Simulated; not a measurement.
**MnZn: from a guess to a relaxed structure**

Aim: relax a trial structure of MnZn and see where it ends.

Program: an electronic-structure code. Level of theory: DFT PBE, scalar-relativistic, plane waves, PAW. These are calculated values, not measurements.

## (1) The system as given

The structure is tetragonal, space group I4/mmm (No. 139). The conventional cell has a = 3.369 Å, b = 3.369 Å, c = 4.160 Å, α = 90.00°, β = 90.00°, γ = 90.00°. Mn (site symmetry 4/mmm) has 6 Zn at 2.08 to 2.38 Å as nearest neighbours. Around Zn (site symmetry 4/mmm) lie 6 Mn at 2.08 to 2.38 Å.

Coordinates:

```
CELL_PARAMETERS angstrom
-1.68465 1.68465 2.08023
1.68465 -1.68465 2.08023
1.68465 1.68465 -2.08023
ATOMIC_POSITIONS crystal
Mn 0.50000 0.50000 0.00000
Zn 0.00000 0.00000 0.00000
```

Recipe of the guess: species swapped into a database cell of NbH (I4/mmm, No. 139), with Zn on the Nb sites and Mn on the H sites. Lengths come from tabulated atomic sizes and are only a guess.

## (2) Probe: one point on a coarse mesh

Input file input.yaml:

```yaml
crystal:
  lattice:
    - [-1.684654, 1.684654, 2.08023365]
    - [1.684654, -1.684654, 2.08023365]
    - [1.684654, 1.684654, -2.08023365]
  atoms:
    - { symbol: Mn, position: [0.5, 0.5, 0.0], spin: 4.0 }
    - { symbol: Zn, position: [0.0, 0.0, 0.0] }
basis:
  ecutwfc: 420
kpoints:
  mp_grid: { grid: [8, 8, 8] }
hamiltonian:
  xc: pbe
scf:
  occupations: { method: gaussian, width: 0.1 }
  lower_state_search: "off"
output:
  forces: true
  stress: true
  eigenvalues: true
  populations: true
magnetization:
  spin_polarized: true
```

Launch:

```console
$ dft run input.yaml --threads 1 --pin off --max-ram 2560MiB --backend cpu --events-out ev --progress --plain --runs-dir out
```

The log of the run, cut to the lines that bear on the results:

```text
[...]
SCF converged after 11 iterations
Magnetization: 2.5825 μB (14.7913 up, 12.2087 down)
Absolute magnetization: 2.8146 μB (∫|ρ↑−ρ↓|, with the PAW one-centre terms)
Spin contamination: 0.0727 ħ² per cell (⟨S²⟩ above its minimum at these occupations)
Per-site moments (μB) at R_I (Å): [(2.3632404636888364, 0.8580963806249999), (0.03298138033828706, 0.8580963806249999)]
Free energy (F): -7215.194257 eV
[...]
E sigma→0 (E₀):  -7215.190280 eV
Entropy (-TS):   -0.007954 eV (-3.977 meV/atom)
Fermi energy:    16.273572 eV
[...]
--- Forces (eV/Å), atoms counted from 1 ---
  atom   1  Mn     0.00000000     0.00000000    -0.00000000
  atom   2  Zn     0.00000000     0.00000000     0.00000000
[...]
--- Stress (GPa, compression-positive) ---
       22.258538      -0.000000       0.000000
       -0.000000      22.258538       0.000000
        0.000000       0.000000     119.261466
  P = ⅓ Tr σ = 54.5928 GPa (545.928 kbar)
--- Band table (eV; the first three rows and the last of 118) ---
  k-point 0 ↑: bands = ["-63.6098", "-32.4102", "-32.3938", "-32.3938", "6.3896", "7.9942", "8.2644", "8.2644", "8.4626", "8.9215", "14.9378", "14.9573", "14.9573", "15.5345", "16.1750", "26.8670", "26.8670", "26.9241", "28.9110", "32.6641"]
[...]
--- Löwdin populations: 2 sites ---
  site symbol       q [e]    m [muB]
     0     Mn     15.2777     2.6923
     1     Zn     11.1019     0.0145
  spilling = 0.022979 (of n_electrons = 27.000000)
```

Wall time 4.1 s (1 thread of AMD EPYC 7B13 (Zen 3), shared host); peak memory 0.39 GiB.

By site:

| atom | moment in the atom's sphere (μB) | Löwdin electrons |
| --- | --- | --- |
| Mn1 | 2.36 | 15.28 |
| Zn2 | 0.03 | 11.10 |

The Löwdin counts miss 0.62 of the 27 electrons, which the atomic orbitals do not span, so they are no charges.

From the probe: pressure 54.6 GPa, largest force 0.00 eV/Å, gap on this mesh none (metal). A cheap, loose relaxation comes first.

## (3) Rough relaxation on the coarse mesh

input.yaml: that of step 2 with these lines changed.

```diff
@@ -24 +24,6 @@
   spin_polarized: true
+relax:
+  adjacent_minimum: "off"
+  f_tol: 0.04
+  max_steps: 70
+  cell: { stress_tol: 0.4 }
```

Launch:

```console
$ dft run input.yaml --threads 1 --pin off --max-ram 2560MiB --backend cpu --events-out ev --progress --plain --runs-dir out
```

The log of the run:

```text
Warning: RAYON_NUM_THREADS=1 ignored (pool sized by the plan → 1); use --threads N
Engine: dft, x86_64-unknown-linux-gnu
Pseudopotentials: kind: paw
Pseudopotential: Mn, paw, valence charge 15, recommended cutoff 420 eV (normal), Mn.paw
Pseudopotential: Zn, paw, valence charge 12, recommended cutoff 420 eV (normal), Zn.paw
Functional definition: PBE
  parameter kappa = 0.804
  parameter beta = 0.06672455060314922
  exchange = pbe_x(kappa = kappa, mu = beta*pi^2/3)
  correlation = pbe_c(beta = beta)
Crystal: 2 atoms, lattice volume = 23.615 Å³
Basis set: ecut = 420 eV, 475 PW (Γ), exchange–correlation on 48×48×48 points (8 copies of the dense FFT grid, shifted against one another)
Bands: 20, of which v1, the nominal top of the filled ones, is band 14 counted from 1 (13 counted from 0)
Symmetry: 16 space group operations
Space group: I4/mmm (ITA 139), of the structure as read, at distance tolerance 2.9e-5 Å
Magnetic group: BNS 139.531 (UNI 1191), of the structure as read, at distance tolerance 2.9e-5 Å
k-points: 59 of 512
Non-local potential: Mn, projectors of the file, l = 0: 3, l = 1: 2, l = 2: 3, l = 3: 1
Non-local potential: Zn, projectors of the file, l = 0: 2, l = 1: 2, l = 2: 3, l = 3: 1
PAW form: soft (Blöchl's): semilocal exchange-correlation on the pseudo side does not see the compensation charge
PAW one-centre angular grid: Mn, 590 points (default); XC on 64 Gauss nodes
PAW one-centre angular grid: Zn, 590 points (default); XC on 64 Gauss nodes
Initial density: superposition of atomic densities (chi_scale 0.1, normalization cell)
Starting moments: Σ|m| = 4 μB on 1 of 2 sites
Initial wavefunctions: pseudopotential atomic-orbital guess
Functional: x = pbe(κ = 0.804, μ = 0.2195149727645171), c = pbe(β = 0.06672455060314922)
SCF iter   1: F=—  HF=-7215.732159 eV  |F-HF|=—  |Δ(HF+E_count)|=         —  Δρ=1.13e-1 (↑4.44e-2 ↓1.13e-1)  dr2=3.89e0  dr2_m=5.83e-1  M=3.022 μB ∫|m|=3.191 μB  β_m=0.30  ethr=3.10e-3  ⟨swp⟩=5.5  Hψ=10169  notcnv=0
preconditioner: auto → Kerker (q_TF=auto, 2.790 Å⁻¹)  [metal: Δε(μ)=0.011 eV  Ē_g=11.678 eV  σ=0.100 eV  W_gap=0.06  n_scr=12 (ndim 8)  ℏωp=33.3 eV  f_vac=0.000  D(μ)=1.96/eV (n_scr^D=18)]
spin=Collinear: Kerker preconditioning applied to the charge; magnetization (m = ρ↑ − ρ↓) channel mixes plain (no charge-response kernel on spin).
SCF iter   2: F=—  HF=-7215.169900 eV  |F-HF|=—  |Δ(HF+E_count)|=   5.62e-1  Δρ=5.92e-2 (↑5.19e-2 ↓5.92e-2)  dr2=3.06e-1  dr2_m=6.07e-1  M=2.962 μB ∫|m|=3.159 μB  β_m=0.30  ethr=3.10e-3  ⟨swp⟩=3.0  Hψ=5369  notcnv=0  defer=172
Mixer restart at iter 2: flushing history
spin-set hold released at iteration 2 (the charge has settled, or the pull on large starting moments outlasts its swing): the magnetisation degrees of freedom join the quasi-Newton model from the next iteration; the mixer history was flushed
SCF iter   3: F=—  HF=-7215.167570 eV  |F-HF|=—  |Δ(HF+E_count)|=   2.33e-3  Δρ=4.77e-2 (↑4.30e-2 ↓4.77e-2)  dr2=1.97e-1  dr2_m=4.04e-1  M=2.868 μB ∫|m|=3.089 μB  β_m=0.56  ethr=1.13e-3  ⟨swp⟩=1.5  Hψ=3498  notcnv=0  defer=172
SCF iter   4: F=—  HF=-7215.193825 eV  |F-HF|=—  |Δ(HF+E_count)|=   2.63e-2  Δρ=1.14e-2 (↑1.14e-2 ↓9.27e-3)  dr2=2.55e-2  dr2_m=9.00e-3  M=2.631 μB ∫|m|=2.874 μB  β_m=0.64  ethr=7.30e-4  ⟨swp⟩=2.7  Hψ=4066  notcnv=0  defer=172
SCF iter   5: F=—  HF=-7215.195438 eV  |F-HF|=—  |Δ(HF+E_count)|=   1.61e-3  Δρ=2.80e-3 (↑1.49e-3 ↓2.80e-3)  dr2=7.42e-4  dr2_m=6.60e-4  M=2.599 μB ∫|m|=2.841 μB  β_m=0.71  ethr=9.46e-5  ⟨swp⟩=2.2  Hψ=5041  notcnv=0  defer=183
SCF iter   6: F=—  HF=-7215.194655 eV  |F-HF|=—  |Δ(HF+E_count)|=   7.83e-4  Δρ=4.17e-3 (↑4.17e-3 ↓1.16e-3)  dr2=2.57e-3  dr2_m=1.14e-3  M=2.595 μB ∫|m|=2.827 μB  β_m=0.67  ethr=2.75e-6  ⟨swp⟩=2.2  Hψ=4411  notcnv=0  defer=183
SCF iter   7: F=—  HF=-7215.194128 eV  |F-HF|=—  |Δ(HF+E_count)|=   5.26e-4  Δρ=1.51e-3 (↑4.75e-4 ↓1.51e-3)  dr2=3.32e-4  dr2_m=1.69e-4  M=2.593 μB ∫|m|=2.822 μB  β_m=0.69  ethr=2.75e-6  ⟨swp⟩=2.0  Hψ=4077  notcnv=0  defer=183
SCF iter   8: F=—  HF=-7215.194210 eV  |F-HF|=—  |Δ(HF+E_count)|=   8.18e-5  Δρ=5.90e-4 (↑2.15e-4 ↓5.90e-4)  dr2=5.37e-5  dr2_m=2.25e-5  M=2.586 μB ∫|m|=2.815 μB  β_m=0.84  ethr=1.23e-6  ⟨swp⟩=2.3  Hψ=3067  notcnv=0  defer=183
SCF iter   9: F=—  HF=-7215.194257 eV  |F-HF|=—  |Δ(HF+E_count)|=   4.65e-5  Δρ=1.66e-4 (↑1.66e-4 ↓7.60e-5)  dr2=5.41e-6  dr2_m=1.57e-6  M=2.583 μB ∫|m|=2.812 μB  β_m=0.92  ethr=1.99e-7  ⟨swp⟩=2.0  Hψ=3151  notcnv=0  defer=183
SCF iter  10: F=—  HF=-7215.194257 eV  |F-HF|=—  |Δ(HF+E_count)|=   8.42e-7  Δρ=4.34e-5 (↑4.34e-5 ↓1.34e-5)  dr2=3.72e-7  dr2_m=1.01e-7  M=2.583 μB ∫|m|=2.811 μB  β_m=0.90  ethr=2.00e-8  ⟨swp⟩=2.5  Hψ=3499  notcnv=0  defer=183
SCF iter  11: F=-7215.194257 eV  HF=-7215.194257 eV  |F-HF|=2.46e-8  |Δ(HF+E_count)|=   3.52e-8  Δρ=8.50e-6 (↑8.50e-6 ↓7.71e-6)  dr2=4.44e-8  dr2_m=7.52e-10  M=2.583 μB ∫|m|=2.811 μB  ethr=3.70e-10  ⟨swp⟩=10.6  Hψ=12582  notcnv=0
SCF 1 converged in 11 iterations: F = -7215.194257 eV  dr2 = 4.44e-8
relax step   1: F+E_penalty+E_count = -7215.19425741 eV  Δ(F+E_penalty+E_count) = +0.000e0 eV  max|allowed force component| = 7.415e-29 eV/Å  Δτ_max = 0.0000 Å  P = +54.593 GPa  Ω = 23.615 Å³  (11 SCF iters, dr2 threshold 1.00e-7 eV, accepted)
[... from here on, the SCF cycles and remarks between the steps are left out ...]
relax step   2: F+E_penalty+E_count = -7215.93070496 eV  Δ(F+E_penalty+E_count) = -7.364e-1 eV  max|allowed force component| = 1.713e-30 eV/Å  Δτ_max = 0.0000 Å  P = +34.030 GPa  Ω = 25.296 Å³  energy of the carried Pulay correction = -1.610e-3 eV  (10 SCF iters, dr2 threshold 2.00e-7 eV, accepted)
relax step   3: F+E_penalty+E_count = -7216.37617613 eV  Δ(F+E_penalty+E_count) = -4.455e-1 eV  max|allowed force component| = 6.015e-30 eV/Å  Δτ_max = 0.0000 Å  P = +17.704 GPa  Ω = 27.309 Å³  energy of the carried Pulay correction = -3.391e-3 eV  (10 SCF iters, dr2 threshold 2.00e-7 eV, accepted)
relax step   4: F+E_penalty+E_count = -7216.60550303 eV  Δ(F+E_penalty+E_count) = -2.293e-1 eV  max|allowed force component| = 2.445e-29 eV/Å  Δτ_max = 0.0000 Å  P = +7.661 GPa  Ω = 29.421 Å³  energy of the carried Pulay correction = -5.119e-3 eV  (9 SCF iters, dr2 threshold 2.00e-7 eV, accepted)
relax step   5: F+E_penalty+E_count = -7216.65741338 eV  Δ(F+E_penalty+E_count) = -5.191e-2 eV  max|allowed force component| = 7.494e-29 eV/Å  Δτ_max = 0.0000 Å  P = -1.842 GPa  Ω = 32.058 Å³  energy of the carried Pulay correction = -7.088e-3 eV  (10 SCF iters, dr2 threshold 2.00e-7 eV, accepted)
relax step   6: F+E_penalty+E_count = -7216.66165461 eV  Δ(F+E_penalty+E_count) = -4.241e-3 eV  max|allowed force component| = 4.021e-28 eV/Å  Δτ_max = 0.0000 Å  P = -0.514 GPa  Ω = 31.525 Å³  energy of the carried Pulay correction = -6.710e-3 eV  (7 SCF iters, dr2 threshold 2.00e-7 eV, accepted)
relax step   7: F+E_penalty+E_count = -7216.66245555 eV  Δ(F+E_penalty+E_count) = -8.009e-4 eV  max|allowed force component| = 2.445e-29 eV/Å  Δτ_max = 0.0000 Å  P = -0.140 GPa  Ω = 31.330 Å³  energy of the carried Pulay correction = -6.573e-3 eV  (6 SCF iters, dr2 threshold 2.00e-7 eV, accepted)
relax step   8: F+E_penalty+E_count = -7216.70876448 eV  Δ(F+E_penalty+E_count) = -4.631e-2 eV  max|allowed force component| = 2.445e-29 eV/Å  Δτ_max = 0.0000 Å  P = +2.117 GPa  Ω = 31.330 Å³  stress off target by 4.85e0 GPa  SCF on the basis re-selected at this cell (its energy is not comparable with the rows above)  (9 SCF iters)
relax step   9: F+E_penalty+E_count = -7216.71927166 eV  Δ(F+E_penalty+E_count) = -1.051e-2 eV  max|allowed force component| = 4.074e-28 eV/Å  Δτ_max = 0.0000 Å  P = +0.777 GPa  Ω = 32.072 Å³  energy of the carried Pulay correction = -4.260e-4 eV  (8 SCF iters, dr2 threshold 2.00e-7 eV, accepted)
relax step  10: F+E_penalty+E_count = -7216.71969446 eV  Δ(F+E_penalty+E_count) = -4.228e-4 eV  max|allowed force component| = 6.311e-30 eV/Å  Δτ_max = 0.0000 Å  P = -0.347 GPa  Ω = 32.602 Å³  energy of the carried Pulay correction = -7.705e-4 eV  (6 SCF iters, dr2 threshold 2.00e-7 eV, accepted)
relax step  11: F+E_penalty+E_count = -7216.72032820 eV  Δ(F+E_penalty+E_count) = -6.337e-4 eV  max|allowed force component| = 7.494e-30 eV/Å  Δτ_max = 0.0000 Å  P = -0.375 GPa  Ω = 32.602 Å³  stress off target by 3.86e-1 GPa  SCF on the basis re-selected at this cell (its energy is not comparable with the rows above)  (6 SCF iters)
basis re-selected at this cell: Δ(F+E_penalty+E_count) = -6.337e-4 eV, ΔP = -0.029 GPa vs the last step (what re-selecting the basis moved, of the pressure what is left beyond the Pulay correction that the steps carried, after the strain that the cell walked since its last selection, with what the two solves' SCF thresholds leave and, on support functions, any second-order correction that the steps lacked; it is no measure of the basis error at this ecutwfc). This SCF's stress stands 3.86e-1 GPa from its target on what of the cell is left free (relax.cell.stress_tol is 4.00e-1 GPa) and its largest allowed force component is 7.49e-30 eV/Å (relax.f_tol is 4.00e-2 eV/Å): within both
SCF converged after 6 iterations
Magnetization: 3.4206 μB (15.2103 up, 11.7897 down)
Absolute magnetization: 3.7355 μB (∫|ρ↑−ρ↓|, with the PAW one-centre terms)
Spin contamination: 0.1467 ħ² per cell (⟨S²⟩ above its minimum at these occupations)
Per-site moments (μB) at R_I (Å): [(3.3755566043768113, 1.0458906630928149), (-0.04341684865266393, 1.0458906630928149)]
Free energy (F): -7216.720328 eV
Harris-Foulkes:  -7216.720328 eV  (|F-HF|=2.91e-9)
Internal energy: -7216.707559 eV  (E = F + TS)
E sigma→0 (E₀):  -7216.713944 eV
Entropy (-TS):   -0.012769 eV (-6.385 meV/atom)
Fermi energy:    11.217878 eV
--- Per-component energies (eV) ---
  E_band       = -236.181535
  E_kinetic    = 433.506029
  E_local      = -3705.764750  (includes V_loc(G=0)·N_el)
  E_nonlocal   = 857.235593
  E_hartree    = 1534.455290
  E_xc         = -249.714707
  E_vxc        = -195.726970  (∫ρ·V_xc dr)
  E_paw        = -3127.455198  (= ΣΔE_a)
  E_vpaw       = -694.341971  (= ΣTr[D̂ρ^β])
  E_aug_tail   = -0.000369  (compensation charges beyond the density's cutoff)
  E_ewald      = -2958.969447
  E_smearing   = -0.012769  (= −TS)
  E_closure    = -0.000000  (closes the sum)
  Σ components = -7216.720328   (vs F -7216.720328, Δ=0.00e0)
--- Forces (eV/Å), atoms counted from 1 ---
  atom   1  Mn     0.00000000    -0.00000000    -0.00000000
  atom   2  Zn     0.00000000     0.00000000     0.00000000
  max |Σ_I F_I| component: 1.03e-29 eV/Å
--- Stress (GPa, compression-positive) ---
       -0.369576      -0.000000       0.000000
       -0.000000      -0.369576       0.000000
       -0.000000      -0.000000      -0.386230
  P = ⅓ Tr σ = -0.3751 GPa (-3.751 kbar)
--- Band table (eV; the first three rows and the last of 118) ---
  k-point 0 ↑: bands = ["-69.5831", "-38.3399", "-38.3398", "-38.3398", "2.7336", "3.8652", "3.8654", "4.0202", "4.0204", "4.0204", "9.0669", "9.0670", "9.0670", "9.6077", "9.6079", "18.6821", "18.6821", "18.6825", "22.4146", "24.1194"]
  k-point 1 ↑: bands = ["-69.5830", "-38.3417", "-38.3406", "-38.3405", "3.1050", "3.8838", "3.9269", "3.9903", "4.0743", "4.0744", "9.0047", "9.0665", "9.0665", "9.2804", "9.6293", "17.6798", "17.6803", "18.2938", "21.3088", "22.5911"]
  k-point 2 ↑: bands = ["-69.5826", "-38.3458", "-38.3423", "-38.3422", "3.7446", "3.9158", "3.9282", "4.1933", "4.1934", "4.4570", "8.6476", "8.8630", "9.1408", "9.1408", "9.6834", "15.9315", "15.9319", "17.2911", "18.7321", "20.2622"]
  k-point 58 ↓: bands = ["-65.8734", "-34.7139", "-34.7056", "-34.7056", "3.8371", "3.8589", "4.0699", "4.3200", "4.3200", "7.3559", "9.1398", "11.2940", "12.6917", "13.0399", "13.0399", "14.1052", "14.1052", "14.3010", "18.9195", "20.3867"]
--- Relaxed structure (9 steps of the walk, 9 accepted, 2 SCFs on fresh bases) ---
  F+E_penalty+E_count = -7216.72032820 eV   max|allowed force component| = 7.494e-30 eV/Å   (the final SCF, on the basis selected at the relaxed cell)
  cell:  # Å, volume = 32.6025 Å³
    - [-1.7928639521275735, 1.7928639521275735, 2.535690201350493]
    - [1.7928639521275735, -1.7928639521275735, 2.535690201350493]
    - [1.7928639521275735, 1.7928639521275735, -2.535690201350493]
  atoms:
    - { symbol: Mn, position: [0.5, 0.5, -1.1466124266911663e-34] }
    - { symbol: Zn, position: [1.8720747873688754e-35, 1.2148773028616424e-34, 1.1705723091741503e-34] }
--- Löwdin populations: 2 sites ---
  site symbol       q [e]    m [muB]
     0     Mn     15.0182     3.6274
     1     Zn     11.2669    -0.0457
  spilling = 0.026478 (of n_electrons = 27.000000)
```

It took 39 s on 1 thread of AMD EPYC 7B13 (Zen 3), shared host; peak memory 0.42 GiB.

Step by step:

| step | E - E(step 1) (eV/cell) | largest force component (eV/Å) | pressure (GPa) | volume (Å³) |
| --- | --- | --- | --- | --- |
| 1 | 0.0000 | 0.0000 | 54.59 | 23.62 |
| 2 | -0.7364 | 0.0000 | 34.03 | 25.30 |
| 3 | -1.1819 | 0.0000 | 17.70 | 27.31 |
| 4 | -1.4112 | 0.0000 | 7.66 | 29.42 |
| 5 | -1.4632 | 0.0000 | -1.84 | 32.06 |
| 6 | -1.4674 | 0.0000 | -0.51 | 31.52 |
| 7 | -1.4682 | 0.0000 | -0.14 | 31.33 |
| 8 | -1.5145 | 0.0000 | 2.12 | 31.33 |
| 9 | -1.5250 | 0.0000 | 0.78 | 32.07 |
| 10 | -1.5254 | 0.0000 | -0.35 | 32.60 |
| 11 | -1.5261 | 0.0000 | -0.38 | 32.60 |

Step 1 is the start. Steps 8, 11 each repeat the geometry before them on a plane-wave basis chosen anew, so the energy can jump there without any move.

Lengths and angles in the start's conventional setting:

|  | before | after | change |
| --- | --- | --- | --- |
| a (Å) | 3.369 | 3.586 | +6.4 % |
| b (Å) | 3.369 | 3.586 | +6.4 % |
| c (Å) | 4.160 | 5.071 | +21.9 % |
| volume (Å³/atom) | 11.81 | 16.30 | +38.1 % |
| shortest distance (Å) | 2.080 | 2.535 | +21.9 % |
| space group (0.01 Å) | I4/mmm | Fm-3m | changed |

By site:

| atom | moment in the atom's sphere (μB) | Löwdin electrons |
| --- | --- | --- |
| Mn1 | 3.38 | 15.02 |
| Zn2 | -0.04 | 11.27 |

The Löwdin counts miss 0.71 of the 27 electrons, which the atomic orbitals do not span, so they are no charges.

(Part 1 of 3 ends here.)
